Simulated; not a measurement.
# Al2Ru: substituted relatives, part 3 of 3

What happens to the structure of Al2Ru under Ru → Si? Each swap replaces an element on all its sites; cell and atoms are relaxed again.

DFT r2SCAN, scalar-relativistic, plane waves, PAW. The steps go on from the part before.

## (5) The relaxation (Al2Si)

File input.yaml:

```yaml
crystal:
  lattice:
    - [0.0, 4.1018998015, 4.625442664]
    - [2.4259825013, 0.0, 4.625442664]
    - [2.4259825013, 4.1018998015, 0.0]
  atoms:
    - { symbol: Al, position: [0.0796451762, 0.4203548238, 0.0796451762] }
    - { symbol: Al, position: [0.4203548238, 0.0796451762, 0.4203548238] }
    - { symbol: Al, position: [0.1703548238, 0.8296451762, 0.1703548238] }
    - { symbol: Al, position: [0.8296451762, 0.1703548238, 0.8296451762] }
    - { symbol: Si, position: [0.75, 0.75, 0.75] }
    - { symbol: Si, position: [0.5, 0.5, 0.5] }
basis:
  ecutwfc: 500
kpoints:
  mp_grid: { grid: [10, 10, 10] }
hamiltonian:
  xc: r2scan
scf:
  occupations: { method: gaussian, width: 0.1 }
output:
  forces: true
  stress: true
  eigenvalues: true
relax:
  adjacent_minimum: "off"
  f_tol: 0.01
  max_steps: 60
  cell: { stress_tol: 0.1 }
```

Started as:

```bash
> dft run input.yaml --threads 1 --pin off --max-ram 2560MiB --backend cpu --events-out ev --progress --plain --runs-dir out
```

What it wrote:

```text
Warning: RAYON_NUM_THREADS=1 ignored (pool sized by the plan → 1); use --threads N
Engine: dft, x86_64-unknown-linux-gnu
Pseudopotentials: kind: paw
Pseudopotential: Al, paw, valence charge 3, recommended cutoff 500 eV (meta_gga), Al.paw
Pseudopotential: Si, paw, valence charge 4, recommended cutoff 500 eV (meta_gga), Si.paw
Functional definition: r2SCAN
  parameter k0 = 0.174
  parameter k1 = 0.065
  parameter a1 = 4.9479
  exchange = r2scan_x(k0 = k0, k1 = k1, a1 = a1)
  correlation = r2scan_c
Crystal: 6 atoms, lattice volume = 92.057 Å³
Basis set: ecut = 500 eV, 2343 PW (Γ), exchange–correlation on 192×160×144 points (64 copies of the dense FFT grid, shifted against one another)
Bands: 16, of which v1, the nominal top of the filled ones, is band 10 counted from 1 (9 counted from 0)
Symmetry: 8 space group operations
Space group: Fddd (ITA 70), of the structure as read, at distance tolerance 4.5e-5 Å
k-points: 171 of 1000
Non-local potential: Al, projectors of the file, l = 0: 2, l = 1: 2, l = 2: 1
Non-local potential: Si, projectors of the file, l = 0: 2, l = 1: 2, l = 2: 2
PAW form: soft (Blöchl's): semilocal exchange-correlation on the pseudo side does not see the compensation charge
PAW frozen core: Al, regenerated for the run's functional (the file was generated under x = pbe(κ = 0.804, μ = 0.2195149727645171), c = pbe(β = 0.06672455060314922))
PAW frozen core: Si, regenerated for the run's functional (the file was generated under x = pbe(κ = 0.804, μ = 0.2195149727645171), c = pbe(β = 0.06672455060314922))
PAW one-centre angular grid: Al, 302 points (default); XC on 160 Gauss nodes
PAW one-centre angular grid: Si, 302 points (default); XC on 160 Gauss nodes
Initial density: superposition of atomic densities (neutral atoms: chi_scale 0, normalization atom), corrected by the library's trained network
Initial wavefunctions: pseudopotential atomic-orbital guess
Functional: x = r2scan, c = r2scan; τ floored in thin density (d = 2e-4 eV/Å³)
SCF iter   1: F=—  HF=-3438.419283 eV  |F-HF|=—  |Δ(HF+E_count)|=         —  Δρ=4.33e-3  dr2=1.78e-2  dr2_τ=2.83e-2  ethr=1.77e-3  ⟨swp⟩=6.8  Hψ=18159  notcnv=0
preconditioner: auto → Kerker (q_TF=auto, 2.115 Å⁻¹)  [metal: Δε(μ)=0.011 eV  Ē_g=7.855 eV  σ=0.100 eV  W_gap=0.06  n_scr=16 (ndim 8)  ℏωp=17.3 eV  f_vac=0.000  D(μ)=2.76/eV (n_scr^D=16)]
SCF iter   2: F=—  HF=-3438.473129 eV  |F-HF|=—  |Δ(HF+E_count)|=   5.38e-2  Δρ=3.45e-3  dr2=1.16e-2  dr2_τ=2.68e-5  ethr=8.91e-5  ⟨swp⟩=2.0  Hψ=6636  notcnv=0  defer=204
SCF iter   3: F=—  HF=-3438.470672 eV  |F-HF|=—  |Δ(HF+E_count)|=   2.46e-3  Δρ=3.60e-4  dr2=8.05e-5  dr2_τ=1.31e-5  ethr=5.80e-5  ⟨swp⟩=1.0  Hψ=2532  notcnv=0  defer=204
SCF iter   4: F=—  HF=-3438.470974 eV  |F-HF|=—  |Δ(HF+E_count)|=   3.02e-4  Δρ=2.33e-4  dr2=5.12e-5  dr2_τ=7.50e-7  ethr=4.03e-7  ⟨swp⟩=2.0  Hψ=4276  notcnv=0  defer=204
SCF iter   5: F=—  HF=-3438.470977 eV  |F-HF|=—  |Δ(HF+E_count)|=   3.09e-6  Δρ=6.49e-5  dr2=3.26e-6  dr2_τ=1.11e-8  ethr=2.56e-7  ⟨swp⟩=2.6  Hψ=4326  notcnv=0  defer=204
SCF iter   6: F=—  HF=-3438.470978 eV  |F-HF|=—  |Δ(HF+E_count)|=   7.88e-7  Δρ=1.57e-5  dr2=1.94e-7  dr2_τ=1.26e-9  ethr=1.63e-8  ⟨swp⟩=2.0  Hψ=4125  notcnv=0  defer=204
SCF iter   7: F=-3438.470978 eV  HF=-3438.470978 eV  |F-HF|=9.03e-9  |Δ(HF+E_count)|=   1.66e-7  Δρ=3.70e-6  dr2=1.11e-8  dr2_τ=8.95e-11  ethr=5.00e-10  ⟨swp⟩=7.3  Hψ=12400  notcnv=0
SCF 1 converged in 7 iterations: F = -3438.470978 eV  dr2 = 1.11e-8
relax step   1: F+E_penalty+E_count = -3438.47097834 eV  Δ(F+E_penalty+E_count) = +0.000e0 eV  max|allowed force component| = 1.178e-2 eV/Å  Δτ_max = 0.0000 Å  P = +0.031 GPa  Ω = 92.057 Å³  (7 SCF iters, dr2 threshold 1.00e-7 eV, accepted)
Crystal: 6 atoms, lattice volume = 92.061 Å³
Initial density: handed on by an earlier stage of this run
Initial wavefunctions: those handed on with the density
iter 1 solved again at ethr=4.79e-7 eV; its pass at ethr=3.10e-3 eV (dr2=9.58e-5 eV) is discarded
SCF iter   1: F=—  HF=-3438.471757 eV  |F-HF|=—  |Δ(HF+E_count)|=         —  Δρ=2.66e-4  dr2=9.04e-5  dr2_τ=1.49e-6  ethr=4.79e-7  ⟨swp⟩=2.6  Hψ=19323  notcnv=0
preconditioner: auto → Kerker (q_TF=auto, 2.115 Å⁻¹)  [metal: Δε(μ)=0.004 eV  Ē_g=7.850 eV  σ=0.100 eV  W_gap=0.02  n_scr=16 (ndim 8)  ℏωp=17.3 eV  f_vac=0.000  D(μ)=2.74/eV (n_scr^D=16)]
SCF iter   2: F=—  HF=-3438.471745 eV  |F-HF|=—  |Δ(HF+E_count)|=   1.24e-5  Δρ=1.69e-4  dr2=3.60e-5  dr2_τ=1.20e-8  ethr=4.52e-7  ⟨swp⟩=1.0  Hψ=2736  notcnv=0
SCF iter   3: F=-3438.471734 eV  HF=-3438.471734 eV  |F-HF|=1.51e-9  |Δ(HF+E_count)|=   1.07e-5  Δρ=8.57e-6  dr2=8.31e-8  dr2_τ=6.18e-10  ethr=1.65e-9  ⟨swp⟩=4.2  Hψ=14740  notcnv=0
SCF 2 converged in 3 iterations: F = -3438.471734 eV  dr2 = 8.31e-8
relax step   2: F+E_penalty+E_count = -3438.47173384 eV  Δ(F+E_penalty+E_count) = -7.555e-4 eV  max|allowed force component| = 2.883e-3 eV/Å  Δτ_max = 0.0017 Å  P = +0.028 GPa  Ω = 92.061 Å³  energy of the carried Pulay correction = -1.153e-7 eV  (3 SCF iters, dr2 threshold 3.29e-7 eV, accepted)
Crystal: 6 atoms, lattice volume = 92.060 Å³
Basis set: ecut = 500 eV, 2339 PW (Γ), exchange–correlation on 192×160×144 points (64 copies of the dense FFT grid, shifted against one another)
iter 1 solved again at ethr=1.10e-5 eV; its pass at ethr=3.10e-3 eV (dr2=2.20e-3 eV) is discarded
SCF iter   1: F=—  HF=-3438.471082 eV  |F-HF|=—  |Δ(HF+E_count)|=         —  Δρ=1.48e-3  dr2=2.27e-3  dr2_τ=3.79e-5  ethr=1.10e-5  ⟨swp⟩=1.1  Hψ=20427  notcnv=0
preconditioner: auto → Kerker (q_TF=auto, 2.115 Å⁻¹)  [metal: Δε(μ)=0.005 eV  Ē_g=7.851 eV  σ=0.100 eV  W_gap=0.03  n_scr=16 (ndim 8)  ℏωp=17.3 eV  f_vac=0.000  D(μ)=2.39/eV (n_scr^D=16)]
SCF iter   2: F=—  HF=-3438.470790 eV  |F-HF|=—  |Δ(HF+E_count)|=   2.92e-4  Δρ=9.35e-4  dr2=9.13e-4  dr2_τ=2.86e-7  ethr=1.10e-5  ⟨swp⟩=1.0  Hψ=2736  notcnv=0
SCF iter   3: F=—  HF=-3438.470546 eV  |F-HF|=—  |Δ(HF+E_count)|=   2.44e-4  Δρ=4.07e-5  dr2=1.07e-6  dr2_τ=1.51e-8  ethr=4.56e-6  ⟨swp⟩=1.5  Hψ=3551  notcnv=0
SCF iter   4: F=—  HF=-3438.470548 eV  |F-HF|=—  |Δ(HF+E_count)|=   1.90e-6  Δρ=1.40e-5  dr2=1.31e-7  dr2_τ=7.31e-10  ethr=1.10e-9  ⟨swp⟩=6.4  Hψ=14207  notcnv=0
SCF iter   5: F=-3438.470548 eV  HF=-3438.470548 eV  |F-HF|=2.05e-9  |Δ(HF+E_count)|=   8.54e-8  Δρ=2.00e-6  dr2=3.65e-9  dr2_τ=2.58e-11  ethr=6.53e-10  ⟨swp⟩=2.5  Hψ=9734  notcnv=0
SCF 3 converged in 5 iterations: F = -3438.470548 eV  dr2 = 3.65e-9
relax step   3: F+E_penalty+E_count = -3438.47054797 eV  Δ(F+E_penalty+E_count) = +1.186e-3 eV  max|allowed force component| = 2.505e-2 eV/Å  Δτ_max = 0.0003 Å  P = +0.080 GPa  Ω = 92.060 Å³  energy of the carried Pulay correction = -8.517e-8 eV  (5 SCF iters, dr2 threshold 2.19e-7 eV, rejected (line search))
Crystal: 6 atoms, lattice volume = 92.163 Å³
iter 1 solved again at ethr=5.63e-6 eV; its pass at ethr=3.10e-3 eV (dr2=1.13e-3 eV) is discarded
SCF iter   1: F=—  HF=-3438.473015 eV  |F-HF|=—  |Δ(HF+E_count)|=         —  Δρ=9.90e-4  dr2=1.03e-3  dr2_τ=1.81e-5  ethr=5.63e-6  ⟨swp⟩=2.1  Hψ=19946  notcnv=0
preconditioner: auto → Kerker (q_TF=auto, 2.115 Å⁻¹)  [metal: Δε(μ)=0.010 eV  Ē_g=7.846 eV  σ=0.100 eV  W_gap=0.05  n_scr=16 (ndim 8)  ℏωp=17.3 eV  f_vac=0.000  D(μ)=2.58/eV (n_scr^D=16)]
SCF iter   2: F=—  HF=-3438.472884 eV  |F-HF|=—  |Δ(HF+E_count)|=   1.32e-4  Δρ=6.29e-4  dr2=4.20e-4  dr2_τ=1.28e-7  ethr=5.17e-6  ⟨swp⟩=1.0  Hψ=2736  notcnv=0
SCF iter   3: F=—  HF=-3438.472771 eV  |F-HF|=—  |Δ(HF+E_count)|=   1.12e-4  Δρ=2.97e-5  dr2=6.09e-7  dr2_τ=8.94e-9  ethr=2.10e-6  ⟨swp⟩=1.8  Hψ=3962  notcnv=0
SCF iter   4: F=—  HF=-3438.472772 eV  |F-HF|=—  |Δ(HF+E_count)|=   4.60e-7  Δρ=9.76e-6  dr2=7.32e-8  dr2_τ=2.83e-10  ethr=3.05e-9  ⟨swp⟩=2.0  Hψ=4463  notcnv=0
SCF iter   5: F=—  HF=-3438.472772 eV  |F-HF|=—  |Δ(HF+E_count)|=   4.17e-8  Δρ=1.61e-6  dr2=2.37e-9  dr2_τ=1.08e-11  ethr=3.66e-10  ⟨swp⟩=2.3  Hψ=4428  notcnv=0
SCF iter   6: F=-3438.472772 eV  HF=-3438.472772 eV  |F-HF|=6.59e-11  |Δ(HF+E_count)|=   1.69e-9  Δρ=3.13e-7  dr2=8.68e-11  dr2_τ=3.28e-13  ethr=1.20e-12  ⟨swp⟩=4.3  Hψ=9246  notcnv=0
SCF 4 converged in 6 iterations: F = -3438.472772 eV  dr2 = 8.68e-11
relax step   4: F+E_penalty+E_count = -3438.47277197 eV  Δ(F+E_penalty+E_count) = -1.038e-3 eV  max|allowed force component| = 9.297e-4 eV/Å  Δτ_max = 0.0010 Å  P = -0.058 GPa  Ω = 92.163 Å³  energy of the carried Pulay correction = -3.250e-6 eV  (6 SCF iters, accepted)
Crystal: 6 atoms, lattice volume = 92.068 Å³
iter 1 solved again at ethr=3.17e-7 eV; its pass at ethr=3.10e-3 eV (dr2=6.33e-5 eV) is discarded
SCF iter   1: F=—  HF=-3438.472961 eV  |F-HF|=—  |Δ(HF+E_count)|=         —  Δρ=2.42e-4  dr2=5.90e-5  dr2_τ=1.96e-6  ethr=3.17e-7  ⟨swp⟩=2.0  Hψ=19304  notcnv=0
preconditioner: auto → Kerker (q_TF=auto, 2.115 Å⁻¹)  [metal: Δε(μ)=0.010 eV  Ē_g=7.852 eV  σ=0.100 eV  W_gap=0.05  n_scr=16 (ndim 8)  ℏωp=17.3 eV  f_vac=0.000  D(μ)=2.50/eV (n_scr^D=16)]
SCF iter   2: F=—  HF=-3438.472956 eV  |F-HF|=—  |Δ(HF+E_count)|=   5.15e-6  Δρ=1.54e-4  dr2=2.40e-5  dr2_τ=1.00e-8  ethr=2.95e-7  ⟨swp⟩=1.0  Hψ=2736  notcnv=0
SCF iter   3: F=-3438.472949 eV  HF=-3438.472949 eV  |F-HF|=7.91e-8  |Δ(HF+E_count)|=   6.30e-6  Δρ=8.68e-6  dr2=5.36e-8  dr2_τ=1.51e-9  ethr=4.39e-10  ⟨swp⟩=4.5  Hψ=12896  notcnv=0
SCF 5 converged in 3 iterations: F = -3438.472949 eV  dr2 = 5.36e-8
relax step   5: F+E_penalty+E_count = -3438.47294936 eV  Δ(F+E_penalty+E_count) = -1.774e-4 eV  max|allowed force component| = 3.959e-3 eV/Å  Δτ_max = 0.0007 Å  P = +0.044 GPa  Ω = 92.068 Å³  energy of the carried Pulay correction = -3.467e-7 eV  (3 SCF iters, dr2 threshold 8.78e-8 eV, accepted)
Basis set: ecut = 500 eV, 2339 PW (Γ), exchange–correlation on 180×160×144 points (64 copies of the dense FFT grid, shifted against one another)
Initial wavefunctions: pseudopotential atomic-orbital guess (no wavefunctions were taken with the density)
iter 1 solved again at ethr=2.35e-8 eV; its pass at ethr=3.10e-3 eV (dr2=4.69e-6 eV) is discarded
SCF iter   1: F=—  HF=-3438.472948 eV  |F-HF|=—  |Δ(HF+E_count)|=         —  Δρ=9.63e-6  dr2=5.55e-8  dr2_τ=2.98e-9  ethr=2.35e-8  ⟨swp⟩=3.0  Hψ=25951  notcnv=0
preconditioner: auto → Kerker (q_TF=auto, 2.115 Å⁻¹)  [metal: Δε(μ)=0.001 eV  Ē_g=7.853 eV  σ=0.100 eV  W_gap=0.01  n_scr=16 (ndim 8)  ℏωp=17.3 eV  f_vac=0.000  D(μ)=2.50/eV (n_scr^D=16)]
SCF iter   2: F=—  HF=-3438.472948 eV  |F-HF|=—  |Δ(HF+E_count)|=   3.21e-7  Δρ=6.09e-6  dr2=2.41e-8  dr2_τ=2.00e-10  ethr=2.77e-10  ⟨swp⟩=2.2  Hψ=4382  notcnv=0
SCF iter   3: F=—  HF=-3438.472948 eV  |F-HF|=—  |Δ(HF+E_count)|=   3.27e-8  Δρ=6.56e-7  dr2=3.37e-10  dr2_τ=6.91e-12  ethr=1.20e-10  ⟨swp⟩=2.0  Hψ=4466  notcnv=0
SCF iter   4: F=-3438.472948 eV  HF=-3438.472948 eV  |F-HF|=4.14e-11  |Δ(HF+E_count)|=  3.29e-10  Δρ=1.53e-7  dr2=2.17e-11  dr2_τ=4.26e-13  ethr=1.20e-12  ⟨swp⟩=5.1  Hψ=11416  notcnv=0
SCF 6 converged in 4 iterations: F = -3438.472948 eV  dr2 = 2.17e-11
relax step   6: F+E_penalty+E_count = -3438.47294780 eV  Δ(F+E_penalty+E_count) = +1.552e-6 eV  max|allowed force component| = 3.925e-3 eV/Å  Δτ_max = 0.0000 Å  P = +0.044 GPa  Ω = 92.068 Å³  stress off target by 8.25e-2 GPa  SCF on the basis re-selected at this cell (its energy is not comparable with the rows above)  (4 SCF iters)
basis re-selected at this cell: Δ(F+E_penalty+E_count) = +1.552e-6 eV, ΔP = +0.000 GPa vs the last step (what re-selecting the basis moved, of the pressure what is left beyond the Pulay correction that the steps carried, after the strain that the cell walked since its last selection, with what the two solves' SCF thresholds leave and, on support functions, any second-order correction that the steps lacked; it is no measure of the basis error at this ecutwfc). The dense FFT grid was sized anew with the basis: this SCF ran on 45×40×36 points, the steps before it on 48×40×36, so part of this shift can come from that change (see relax.cell in the input reference). This SCF's stress stands 8.25e-2 GPa from its target on what of the cell is left free (relax.cell.stress_tol is 1.00e-1 GPa) and its largest allowed force component is 3.92e-3 eV/Å (relax.f_tol is 1.00e-2 eV/Å): within both
SCF converged after 4 iterations
Free energy (F): -3438.472948 eV
Harris-Foulkes:  -3438.472948 eV  (|F-HF|=4.14e-11)
Internal energy: -3438.460448 eV  (E = F + TS)
E sigma→0 (E₀):  -3438.466698 eV
Entropy (-TS):   -0.012500 eV (-2.083 meV/atom)
Fermi energy:    9.191565 eV
--- Per-component energies (eV) ---
  E_band       = 76.766776
  E_kinetic    = 177.025864
  E_local      = 36.725289  (includes V_loc(G=0)·N_el)
  E_nonlocal   = 87.236694
  E_hartree    = 6.179742
  E_xc         = -252.146085
  E_vxc        = -228.484069  (∫ρ·V_xc dr)
  E_paw        = -2930.436926  (= ΣΔE_a)
  E_vpaw       = -17.651748  (= ΣTr[D̂ρ^β])
  E_aug_tail   = 0.000007  (compensation charges beyond the density's cutoff)
  E_vtau       = 9.555247  (kinetic-family band-sum trace: ∫τ·v_τ [+ j·A + Jᵃ·Aᵃ] dr)
  E_ewald      = -562.651734
  E_core_change = -0.393298  (= ΣΔE_core)
  E_smearing   = -0.012500  (= −TS)
  E_closure    = 0.000000  (closes the sum)
  Σ components = -3438.472948   (vs F -3438.472948, Δ=0.00e0)
--- Forces (eV/Å), atoms counted from 1 ---
  atom   1  Al     0.00000000     0.00392490    -0.00000000
  atom   2  Al     0.00000000    -0.00392490    -0.00000000
  atom   3  Al     0.00000000    -0.00392490     0.00000000
  atom   4  Al     0.00000000     0.00392490     0.00000000
  atom   5  Si     0.00000000    -0.00000000    -0.00000000
  atom   6  Si    -0.00000000     0.00000000     0.00000000
  max |Σ_I F_I| component: 1.73e-18 eV/Å
--- Stress (GPa, compression-positive) ---
        0.082491       0.000000      -0.000000
        0.000000       0.074746       0.000000
       -0.000000       0.000000      -0.025628
  P = ⅓ Tr σ = 0.0439 GPa (0.439 kbar)
--- Band table (eV; the first three rows and the last of 171) ---
  k-point 0: bands = ["-4.1976", "2.1586", "2.9879", "4.7742", "5.3881", "5.6254", "5.6449", "6.0773", "6.3482", "6.3538", "6.7721", "6.8465", "7.9577", "11.6749", "12.2556", "12.5259"]
  k-point 1: bands = ["-4.0937", "1.8558", "3.2807", "4.2611", "4.5489", "4.9558", "5.4679", "5.8899", "6.3046", "6.9962", "7.5285", "8.0148", "8.8270", "10.9348", "12.2198", "12.6824"]
  k-point 2: bands = ["-3.7837", "1.3836", "2.7678", "3.3614", "4.0448", "4.6422", "4.8435", "5.9128", "7.3308", "7.7059", "8.8727", "9.1100", "9.7428", "11.2875", "12.3943", "13.1757"]
  k-point 170: bands = ["-2.4331", "-2.4331", "4.4752", "4.4752", "4.4862", "4.4862", "6.6875", "6.6875", "6.7718", "6.7718", "10.6358", "10.6358", "11.5245", "11.5245", "11.8625", "11.8625"]
--- Relaxed structure (5 steps of the walk, 4 accepted, 1 SCFs on fresh bases) ---
  F+E_penalty+E_count = -3438.47294780 eV   max|allowed force component| = 3.925e-3 eV/Å   (the final SCF, on the basis selected at the relaxed cell)
  cell:  # Å, volume = 92.0682 Å³
    - [-2.407522711640578e-18, 4.064226822834032, 4.636976134853731]
    - [2.442680371460311, -1.6665992413256817e-32, 4.636976134853731]
    - [2.442680371460311, 4.064226822834032, -1.2627132999356442e-18]
  atoms:
    - { symbol: Al, position: [0.07963682052433771, 0.42036317947566226, 0.07963682052433776] }
    - { symbol: Al, position: [0.42036317947566215, 0.07963682052433776, 0.42036317947566215] }
    - { symbol: Al, position: [0.1703631794756622, 0.8296368205243376, 0.17036317947566232] }
    - { symbol: Al, position: [0.8296368205243376, 0.17036317947566232, 0.8296368205243376] }
    - { symbol: Si, position: [0.7499999999999998, 0.75, 0.7500000000000001] }
    - { symbol: Si, position: [0.49999999999999983, 0.5, 0.49999999999999994] }
```

Run time: 95 s. Hardware: 1 thread of Intel Xeon 6975P-C (Granite Rapids), shared host; peak memory 0.93 GiB.

Step by step:

| step | E - E(step 1) (eV/cell) | largest force component (eV/Å) | pressure (GPa) | volume (Å³) |
| --- | --- | --- | --- | --- |
| 1 | 0.0000 | 0.0118 | 0.03 | 92.06 |
| 2 | -0.0008 | 0.0029 | 0.03 | 92.06 |
| 3 | 0.0004 | 0.0250 | 0.08 | 92.06 |
| 4 | -0.0018 | 0.0009 | -0.06 | 92.16 |
| 5 | -0.0020 | 0.0040 | 0.04 | 92.07 |
| 6 | -0.0020 | 0.0039 | 0.04 | 92.07 |

Step 1 is the start. Step 6 repeats the geometry before it on a plane-wave basis chosen anew for that cell, so its energy need not be comparable with the rows above. Step 3 was tried and not accepted.

Lengths and angles in the start's conventional setting:

|  | before | after | change |
| --- | --- | --- | --- |
| a (Å) | 4.852 | 4.885 | +0.7 % |
| b (Å) | 8.204 | 8.128 | -0.9 % |
| c (Å) | 9.251 | 9.274 | +0.2 % |
| volume (Å³/atom) | 15.34 | 15.34 | 0.0 % |
| shortest distance (Å) | 2.692 | 2.679 | -0.5 % |
| space group (0.01 Å) | Fddd | Fddd | same |

The run keeps the 8 symmetry operations of the start, so it could not have lowered the symmetry.

## (6) Comparison

Lengths are those of the vectors of the cell that was run:

| swap | formula | volume (Å³/atom) | a (Å) | b (Å) | c (Å) | gap (eV) | space group | ΔH_f (eV/atom) |
| --- | --- | --- | --- | --- | --- | --- | --- | --- |
| none | Al2Ru | 13.74 | 5.933 | 4.982 | 4.632 | 0.17 i | Fddd (70) | -0.768 |
| Ru → Si | Al2Si | 15.34 | 6.166 | 5.241 | 4.742 | metal | Fddd (70) | 0.219 |

Lengths are those of the computed cell. Gaps are Kohn-Sham gaps over the whole zone (d direct, i indirect). ΔH_f is taken against the elements in their standard states, computed with the same functional; temperature and zero-point motion are left out.

## (7) Results

The summary covers parts 1 to 3.

```
       quantity                                                value
Ru → Si (Al2Si)  15.34 Å³/atom, gap none (metal), ΔH_f +0.22 eV/atom
```

What this shows: The volume per atom moves by +11.7 % with Ru → Si. The start has a gap, but Al2Si comes out metallic at this semilocal level, which can close small gaps. Al2Ru has the lowest formation energy in this structure (-0.77 eV/atom). Al2Si lies above the elements, so it would not form from them in this structure. A negative value alone does not show stability: other structures and competing compounds were not computed.
